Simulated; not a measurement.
# TiAlF2: one candidate of a structure search, part 3 of 4

Where does this trial cell of TiAlF2 go when cell and atoms are let free?

DFT PBE, scalar-relativistic, plane waves, PAW.

## (4) Second relaxation, mesh chosen anew

The input, input.yaml:

```yaml
crystal:
  lattice:
    - [3.7310344255, 0.0, 0.0]
    - [0.0, 3.7310344255, 0.0]
    - [0.0, 0.0, 5.7618571522]
  atoms:
    - { symbol: Ti, position: [0.5, 0.5, 0.5], spin: 0.93 }
    - { symbol: Al, position: [0.0, 0.0, 0.0] }
    - { symbol: F, position: [0.0, 0.5, 0.4000905381] }
    - { symbol: F, position: [0.5, 0.0, 0.5999094619] }
basis:
  ecutwfc: 420
kpoints:
  mp_grid: { grid: [12, 12, 8] }
hamiltonian:
  xc: pbe
scf:
  occupations: { method: gaussian, width: 0.1 }
output:
  forces: true
  stress: true
  eigenvalues: true
  populations: true
  write_density: true
  write_potential: true
  elf: true
  volumetric_format: npy
magnetization:
  spin_polarized: true
relax:
  adjacent_minimum: "off"
  f_tol: 0.01
  max_steps: 80
  cell: { stress_tol: 0.05 }
```

Launch:

```bash
$ dft run input.yaml --threads 1 --pin off --max-ram 2560MiB --backend cpu --events-out ev --progress --plain --runs-dir out
```

Log:

```text
Warning: RAYON_NUM_THREADS=1 ignored (pool sized by the plan → 1); use --threads N
Engine: dft, x86_64-unknown-linux-gnu
Pseudopotentials: kind: paw
Pseudopotential: Ti, paw, valence charge 12, recommended cutoff 420 eV (normal), Ti.paw
Pseudopotential: Al, paw, valence charge 3, recommended cutoff 420 eV (normal), Al.paw
Pseudopotential: F, paw, valence charge 7, recommended cutoff 420 eV (normal), F.paw
Functional definition: PBE
  parameter kappa = 0.804
  parameter beta = 0.06672455060314922
  exchange = pbe_x(kappa = kappa, mu = beta*pi^2/3)
  correlation = pbe_c(beta = beta)
Crystal: 4 atoms, lattice volume = 80.209 Å³
Basis set: ecut = 420 eV, 1563 PW (Γ), exchange–correlation on 50×50×80 points (8 copies of the dense FFT grid, shifted against one another)
Bands: 19, of which v1, the nominal top of the filled ones, is band 15 counted from 1 (14 counted from 0)
Symmetry: 8 space group operations
Space group: P-4m2 (ITA 115), of the structure as read, at distance tolerance 4.3e-5 Å
Magnetic group: BNS 115.283 (UNI 943), of the structure as read, at distance tolerance 4.3e-5 Å
k-points: 140 of 1152 (time reversal used)
Non-local potential: Ti, projectors of the file, l = 0: 3, l = 1: 2, l = 2: 3, l = 3: 1
Non-local potential: Al, projectors of the file, l = 0: 2, l = 1: 2, l = 2: 1
Non-local potential: F, projectors of the file, l = 0: 2, l = 1: 2, l = 2: 1
PAW form: soft (Blöchl's): semilocal exchange-correlation on the pseudo side does not see the compensation charge
PAW one-centre angular grid: Ti, 590 points (default); XC on 64 Gauss nodes
PAW one-centre angular grid: Al, 110 points (default); XC on 64 Gauss nodes
PAW one-centre angular grid: F, 110 points (default); XC on 64 Gauss nodes
Initial density: superposition of atomic densities (chi_scale 0.1, normalization cell, long waves kept (reshape's long-wave potential 0.23 eV rms))
Starting moments: Σ|m| = 0.93 μB on 1 of 4 sites
Initial wavefunctions: pseudopotential atomic-orbital guess
Functional: x = pbe(κ = 0.804, μ = 0.2195149727645171), c = pbe(β = 0.06672455060314922)
SCF iter   1: F=—  HF=-4656.857166 eV  |F-HF|=—  |Δ(HF+E_count)|=         —  Δρ=8.57e-2 (↑8.57e-2 ↓7.53e-2)  dr2=2.02e1  dr2_m=6.82e-2  M=0.991 μB ∫|m|=1.125 μB  β_m=0.30  ethr=3.10e-3  ⟨swp⟩=6.2  Hψ=24734  notcnv=0
Mixer restart at iter 1: flushing history
preconditioner: auto → Kerker (q_TF=auto, 2.303 Å⁻¹)  [metal: Δε(μ)=0.001 eV  Ē_g=5.304 eV  σ=0.100 eV  W_gap=0.00  n_scr=16 (ndim 8)  ℏωp=17.1 eV  f_vac=0.000  D(μ)=5.46/eV (n_scr^D=50)]
spin=Collinear: Kerker preconditioning applied to the charge; magnetization (m = ρ↑ − ρ↓) channel mixes plain (no charge-response kernel on spin).
SCF iter   2: F=—  HF=-4654.871311 eV  |F-HF|=—  |Δ(HF+E_count)|=    1.99e0  Δρ=2.92e-2 (↑2.92e-2 ↓2.15e-2)  dr2=3.05e0  dr2_m=2.52e-2  M=1.020 μB ∫|m|=1.166 μB  β_m=0.37  ethr=3.10e-3  ⟨swp⟩=3.0  Hψ=13805  notcnv=0  defer=30
SCF iter   3: F=—  HF=-4654.469070 eV  |F-HF|=—  |Δ(HF+E_count)|=   4.02e-1  Δρ=1.16e-2 (↑1.16e-2 ↓9.80e-3)  dr2=7.40e-1  dr2_m=5.80e-3  M=1.051 μB ∫|m|=1.201 μB  β_m=0.66  ethr=3.10e-3  ⟨swp⟩=2.7  Hψ=11583  notcnv=0  defer=51
SCF iter   4: F=—  HF=-4654.307772 eV  |F-HF|=—  |Δ(HF+E_count)|=   1.61e-1  Δρ=5.29e-3 (↑4.98e-3 ↓5.29e-3)  dr2=2.60e-1  dr2_m=1.41e-3  M=1.095 μB ∫|m|=1.287 μB  β_m=0.83  ethr=2.55e-3  ⟨swp⟩=2.1  Hψ=8861  notcnv=0  defer=81
SCF iter   5: F=—  HF=-4654.249029 eV  |F-HF|=—  |Δ(HF+E_count)|=         —  Δρ=3.22e-3 (↑3.22e-3 ↓2.58e-3)  dr2=4.27e-2  dr2_m=2.66e-3  M=1.167 μB ∫|m|=1.395 μB  β_m=0.83  ethr=8.98e-4  ⟨swp⟩=3.2  Hψ=9091  notcnv=0  defer=84
Mixer restart at iter 5: flushing history
SCF iter   6: F=—  HF=-4654.254639 eV  |F-HF|=—  |Δ(HF+E_count)|=   5.61e-3  Δρ=3.57e-3 (↑3.57e-3 ↓1.79e-3)  dr2=1.80e-2  dr2_m=2.79e-3  M=1.221 μB ∫|m|=1.455 μB  β_m=0.91  ethr=1.47e-4  ⟨swp⟩=1.9  Hψ=8523  notcnv=0  defer=91
SCF iter   7: F=—  HF=-4654.255476 eV  |F-HF|=—  |Δ(HF+E_count)|=   8.37e-4  Δρ=1.36e-3 (↑1.36e-3 ↓1.07e-3)  dr2=7.44e-3  dr2_m=8.84e-5  M=1.211 μB ∫|m|=1.449 μB  β_m=0.92  ethr=6.22e-5  ⟨swp⟩=2.3  Hψ=10485  notcnv=0  defer=102
SCF iter   8: F=—  HF=-4654.255227 eV  |F-HF|=—  |Δ(HF+E_count)|=   2.49e-4  Δρ=9.90e-4 (↑9.90e-4 ↓3.14e-4)  dr2=1.84e-3  dr2_m=2.19e-4  M=1.219 μB ∫|m|=1.460 μB  β_m=0.96  ethr=2.57e-5  ⟨swp⟩=2.3  Hψ=7612  notcnv=0  defer=103
SCF iter   9: F=—  HF=-4654.255768 eV  |F-HF|=—  |Δ(HF+E_count)|=   5.41e-4  Δρ=5.72e-4 (↑5.72e-4 ↓5.50e-4)  dr2=9.07e-4  dr2_m=2.11e-5  M=1.217 μB ∫|m|=1.457 μB  β_m=0.88  ethr=6.34e-6  ⟨swp⟩=2.1  Hψ=7851  notcnv=0  defer=103
SCF iter  10: F=—  HF=-4654.255684 eV  |F-HF|=—  |Δ(HF+E_count)|=   8.47e-5  Δρ=3.16e-4 (↑3.16e-4 ↓8.07e-5)  dr2=1.13e-4  dr2_m=2.13e-5  M=1.221 μB ∫|m|=1.460 μB  β_m=0.84  ethr=3.13e-6  ⟨swp⟩=2.0  Hψ=7879  notcnv=0  defer=103
SCF iter  11: F=—  HF=-4654.255684 eV  |F-HF|=—  |Δ(HF+E_count)|=   2.72e-7  Δρ=7.54e-5 (↑7.54e-5 ↓3.77e-5)  dr2=1.39e-5  dr2_m=7.42e-7  M=1.223 μB ∫|m|=1.461 μB  β_m=0.92  ethr=3.91e-7  ⟨swp⟩=2.0  Hψ=8518  notcnv=0  defer=103
SCF iter  12: F=—  HF=-4654.255684 eV  |F-HF|=—  |Δ(HF+E_count)|=   5.28e-7  Δρ=1.26e-5 (↑1.08e-5 ↓1.26e-5)  dr2=4.47e-7  dr2_m=3.88e-8  M=1.222 μB ∫|m|=1.460 μB  β_m=0.96  ethr=4.79e-8  ⟨swp⟩=2.0  Hψ=6805  notcnv=0  defer=103
SCF iter  13: F=—  HF=-4654.255684 eV  |F-HF|=—  |Δ(HF+E_count)|=   2.03e-7  Δρ=4.84e-6 (↑4.84e-6 ↓1.42e-6)  dr2=2.68e-8  dr2_m=5.01e-9  M=1.222 μB ∫|m|=1.459 μB  β_m=0.98  ethr=1.54e-9  ⟨swp⟩=2.0  Hψ=8603  notcnv=0  defer=103
iter 14 did not close the SCF: its close was put off until two iterations running show no level that it waits for move by more than its bar (scf_convergence_deferred on its scf_iter line)
SCF iter  14: F=-4654.255684 eV  HF=-4654.255684 eV  |F-HF|=3.20e-9  |Δ(HF+E_count)|=   7.74e-9  Δρ=1.75e-6 (↑1.75e-6 ↓5.70e-7)  dr2=5.22e-9  dr2_m=4.73e-10  M=1.222 μB ∫|m|=1.459 μB  β_m=0.99  ethr=9.26e-11  ⟨swp⟩=7.0  Hψ=30708  notcnv=0
iter 15 did not close the SCF: its close was put off until two iterations running show no level that it waits for move by more than its bar (scf_convergence_deferred on its scf_iter line)
SCF iter  15: F=-4654.255684 eV  HF=-4654.255684 eV  |F-HF|=1.11e-9  |Δ(HF+E_count)|=   1.31e-9  Δρ=8.15e-7 (↑8.15e-7 ↓2.78e-7)  dr2=1.33e-9  dr2_m=8.52e-11  M=1.222 μB ∫|m|=1.459 μB  β_m=0.99  ethr=1.80e-11  ⟨swp⟩=4.3  Hψ=24405  notcnv=0
SCF iter  16: F=-4654.255684 eV  HF=-4654.255684 eV  |F-HF|=1.22e-10  |Δ(HF+E_count)|=  1.82e-11  Δρ=2.49e-7 (↑2.49e-7 ↓8.74e-8)  dr2=1.49e-10  dr2_m=7.70e-12  M=1.222 μB ∫|m|=1.459 μB  ethr=4.58e-12  ⟨swp⟩=4.1  Hψ=24031  notcnv=0
the search or the solves at the SCF's close seem to have found levels that the self-consistency loop had missed (the run counts 4). By its estimate they hold under 1e-12 electrons; where the run keeps them, the occupations were computed again with them
SCF 1 converged in 16 iterations: F = -4654.255684 eV  dr2 = 1.49e-10
relax step   1: F+E_penalty+E_count = -4654.25568372 eV  Δ(F+E_penalty+E_count) = +0.000e0 eV  max|allowed force component| = 2.624e-3 eV/Å  Δτ_max = 0.0000 Å  P = +0.004 GPa  Ω = 80.209 Å³  (16 SCF iters, dr2 threshold 1.00e-7 eV, accepted)
[... 17 lines left out ...]
relax step   2: F+E_penalty+E_count = -4654.25554122 eV  Δ(F+E_penalty+E_count) = +1.425e-4 eV  max|allowed force component| = 2.039e-3 eV/Å  Δτ_max = 0.0004 Å  P = -0.012 GPa  Ω = 80.336 Å³  energy of the carried Pulay correction = -2.556e-4 eV  (8 SCF iters, dr2 threshold 3.38e-8 eV, accepted)
[... 14 lines left out ...]
relax step   3: F+E_penalty+E_count = -4654.25531996 eV  Δ(F+E_penalty+E_count) = +2.213e-4 eV  max|allowed force component| = 7.877e-4 eV/Å  Δτ_max = 0.0002 Å  P = -0.001 GPa  Ω = 80.477 Å³  energy of the carried Pulay correction = -5.450e-4 eV  (9 SCF iters, dr2 threshold 1.02e-8 eV, accepted)
[... 13 lines left out ...]
relax step   4: F+E_penalty+E_count = -4654.25591204 eV  Δ(F+E_penalty+E_count) = -5.921e-4 eV  max|allowed force component| = 8.069e-4 eV/Å  Δτ_max = 0.0000 Å  P = +0.014 GPa  Ω = 80.477 Å³  stress off target by 3.68e-2 GPa  SCF on the basis re-selected at this cell (its energy is not comparable with the rows above)  (8 SCF iters)
basis re-selected at this cell: Δ(F+E_penalty+E_count) = -5.921e-4 eV, ΔP = +0.015 GPa vs the last step (what re-selecting the basis moved, of the pressure what is left beyond the Pulay correction that the steps carried, after the strain that the cell walked since its last selection, with what the two solves' SCF thresholds leave and, on support functions, any second-order correction that the steps lacked; it is no measure of the basis error at this ecutwfc). This SCF's stress stands 3.68e-2 GPa from its target on what of the cell is left free (relax.cell.stress_tol is 5.00e-2 GPa) and its largest allowed force component is 8.07e-4 eV/Å (relax.f_tol is 1.00e-2 eV/Å): within both
SCF converged after 8 iterations
Magnetization: 1.2276 μB (15.1138 up, 13.8862 down)
Absolute magnetization: 1.4676 μB (∫|ρ↑−ρ↓|, with the PAW one-centre terms)
Spin contamination: 0.0888 ħ² per cell (⟨S²⟩ above its minimum at these occupations)
Per-site moments (μB) at R_I (Å): [(0.8478600862473594, 0.8049100287245237), (-0.0328155464614733, 1.2269376933990073), (0.002727873046583684, 0.8049100287245237), (0.002727873046583419, 0.8049100287245237)]
Free energy (F): -4654.255912 eV
Harris-Foulkes:  -4654.255912 eV  (|F-HF|=3.00e-11)
Internal energy: -4654.236975 eV  (E = F + TS)
E sigma→0 (E₀):  -4654.246443 eV
Entropy (-TS):   -0.018937 eV (-4.734 meV/atom)
Fermi energy:    5.357934 eV
--- Per-component energies (eV) ---
  E_band       = -377.698426
  E_kinetic    = 700.371530
  E_local      = -3644.293472  (includes V_loc(G=0)·N_el)
  E_nonlocal   = 168.863571
  E_hartree    = 1526.553063
  E_xc         = -291.536666
  E_vxc        = -348.343321  (∫ρ·V_xc dr)
  E_paw        = -1916.588427  (= ΣΔE_a)
  E_vpaw       = -307.407573  (= ΣTr[D̂ρ^β])
  E_aug_tail   = 0.004385  (compensation charges beyond the density's cutoff)
  E_ewald      = -1197.610959
  E_smearing   = -0.018937  (= −TS)
  E_closure    = 0.000000  (closes the sum)
  Σ components = -4654.255912   (vs F -4654.255912, Δ=0.00e0)
--- Forces (eV/Å), atoms counted from 1 ---
  atom   1  Ti     0.00000000     0.00000000    -0.00000000
  atom   2  Al    -0.00000000     0.00000000     0.00000000
  atom   3  F      0.00000000     0.00000000    -0.00080687
  atom   4  F      0.00000000     0.00000000     0.00080687
  max |Σ_I F_I| component: 9.41e-17 eV/Å
--- Stress (GPa, compression-positive) ---
        0.003062       0.000000      -0.000000
        0.000000       0.003062      -0.000000
       -0.000000      -0.000000       0.036810
  P = ⅓ Tr σ = 0.0143 GPa (0.143 kbar)
--- Band table (eV; the first three rows and the last of 280) ---
  k-point 0 ↑: bands = ["-53.3768", "-29.7669", "-29.7669", "-29.5844", "-21.0856", "-20.8324", "-2.9398", "-2.9398", "-2.6934", "-2.6077", "-1.9054", "-1.9054", "0.1258", "4.8299", "5.6256", "5.9208", "6.1880", "6.1880", "7.1730"]
  k-point 1 ↑: bands = ["-53.3768", "-29.7669", "-29.7669", "-29.5844", "-21.0855", "-20.8324", "-2.9396", "-2.9396", "-2.7740", "-2.5470", "-1.9053", "-1.9053", "0.2062", "4.8301", "5.2580", "6.0454", "6.1835", "6.1835", "7.1587"]
  k-point 2 ↑: bands = ["-53.3768", "-29.7669", "-29.7669", "-29.5844", "-21.0852", "-20.8326", "-2.9395", "-2.9395", "-2.8806", "-2.4874", "-1.9057", "-1.9057", "0.4138", "4.6663", "4.8304", "6.1321", "6.1725", "6.1725", "7.1492"]
  k-point 139 ↓: bands = ["-52.2353", "-28.9245", "-28.9245", "-28.3415", "-20.4122", "-20.4122", "-3.6787", "-3.6186", "-3.3323", "-2.1670", "-2.1670", "-1.5182", "3.1360", "5.3207", "5.3207", "6.1017", "6.7237", "6.7237", "7.3352"]
--- Relaxed structure (3 steps of the walk, 3 accepted, 1 SCFs on fresh bases) ---
  F+E_penalty+E_count = -4654.25591204 eV   max|allowed force component| = 8.069e-4 eV/Å   (the final SCF, on the basis selected at the relaxed cell)
  cell:  # Å, volume = 80.4766 Å³
    - [3.7274095392130366, -4.165521854570365e-35, 2.2660438888862783e-32]
    - [-4.165521854570365e-35, 3.7274095392130366, 0.0]
    - [3.4994641430114314e-32, 0.0, 5.792356386291429]
  atoms:
    - { symbol: Ti, position: [0.49999999999999994, 0.49999999999999994, 0.5] }
    - { symbol: Al, position: [1.415011189381884e-32, 3.2944368572595385e-83, 0.0] }
    - { symbol: F, position: [-2.4712689718798983e-33, 0.49999999999999994, 0.4002012758245466] }
    - { symbol: F, position: [0.49999999999999994, 6.6819117752304884e-52, 0.5997987241754534] }
--- Löwdin populations: 4 sites ---
  site symbol       q [e]    m [muB]
     0     Ti     10.9010     1.3354
     1     Al      3.1374    -0.1173
     2      F      7.4332    -0.0025
     3      F      7.4332    -0.0025
  spilling = 0.003287 (of n_electrons = 29.000000)
```

It took 3 min on 1 thread of INTEL XEON PLATINUM 8581C at 2.30GHz (Emerald Rapids), shared host; peak memory 0.73 GiB.

Relaxation path:

```csv
step,E - E(step 1) (eV/cell),largest force component (eV/Å),pressure (GPa),volume (Å³)
1,0.0000,0.0026,0.00,80.21
2,0.0001,0.0020,-0.01,80.34
3,0.0004,0.0008,0.00,80.48
4,-0.0002,0.0008,0.01,80.48
```

Step 1 is the start. Step 4 repeats the geometry before it on a plane-wave basis chosen anew for that cell, so its energy need not be comparable with the rows above.

|  | before | after | change |
| --- | --- | --- | --- |
| a (Å) | 3.731 | 3.727 | -0.1 % |
| b (Å) | 3.731 | 3.727 | -0.1 % |
| c (Å) | 5.762 | 5.792 | +0.5 % |
| volume (Å³/atom) | 20.05 | 20.12 | +0.3 % |
| shortest distance (Å) | 1.952 | 1.951 | -0.1 % |
| space group (0.01 Å) | P-4m2 | P-4m2 | same |

The run keeps the 8 symmetry operations of the start, so it could not have lowered the symmetry.

By site:

```
atom  moment in the atom's sphere (μB)  Löwdin electrons
 Ti1                              0.85             10.90
 Al2                             -0.03              3.14
  F3                              0.00              7.43
  F4                              0.00              7.43
```

Density in a lattice plane of the grid's cell (edges 3.73 and 5.79 Å, at 0.000 of the third edge), which holds Al and F.

Ten even steps from ' ' (0.02 e/Å³) to '@' (12.84 e/Å³):
```
                                
                                
                                
                                
                                
              ......            
            ::++**++::          
            --##@@##--          
            ::++**++::          
              ......            
                                
                                
                                
                                
                                
                                
                                
                                
                                
                                
```
Columns run along the first of these edges and rows up along the second, over one cell in 16 and 20 even steps from the bottom left corner. Atoms in the plane (fractional): Al at (0.00, 1.00), F at (0.50, 0.60).

ELF in the same plane.

Ten even steps from '0' (0.01) to '9' (0.97):
```
8547885323588745
5578752111257875
8876420000024678
7753100111001357
4310013565310013
1000257888752000
0001478777874100
0002588646885200
0002578767875200
0001367888763100
0000135666531000
0000001222100000
0000000000000000
1111111111111111
4444333333333444
7777665444566777
8889876555678988
5689987555789986
8558997545799855
9847987434789748
```
Columns run along the first of these edges and rows up along the second, over one cell in 16 and 20 even steps from the bottom left corner. Atoms in the plane (fractional): Al at (0.00, 1.00), F at (0.50, 0.60).

Both are smooth fields of the valence electrons: close to the nuclei they are not physical.

Spin density (up less down) in a lattice plane of the grid's cell (edges 3.73 and 5.79 Å, at 0.000 of the third edge), which holds Al and F.

Ten even steps from ' ' (-0.01 e/Å³) to '@' (0.07 e/Å³):
```
......                      ....
......                      ....
........                  ......
..........    ......    ........
................................
..............::--::............
............::**@@**::..........
........  ....::::::....  ......
........                  ......
............          ..........
................................
................................
................................
................................
................................
........                  ......
......                      ....
....                          ..
....                          ..
......                      ....
```
Columns run along the first of these edges and rows up along the second, over one cell in 16 and 20 even steps from the bottom left corner. Atoms in the plane (fractional): Al at (0.00, 1.00), F at (0.50, 0.60).

Maxima of ELF outside the ion cores: 0.93 beside Al, off the lines to its neighbours, 1.0 Å from Al; 0.82 in the shell around F, 0.6 Å from F.

(Continued in part 4 of 4.)
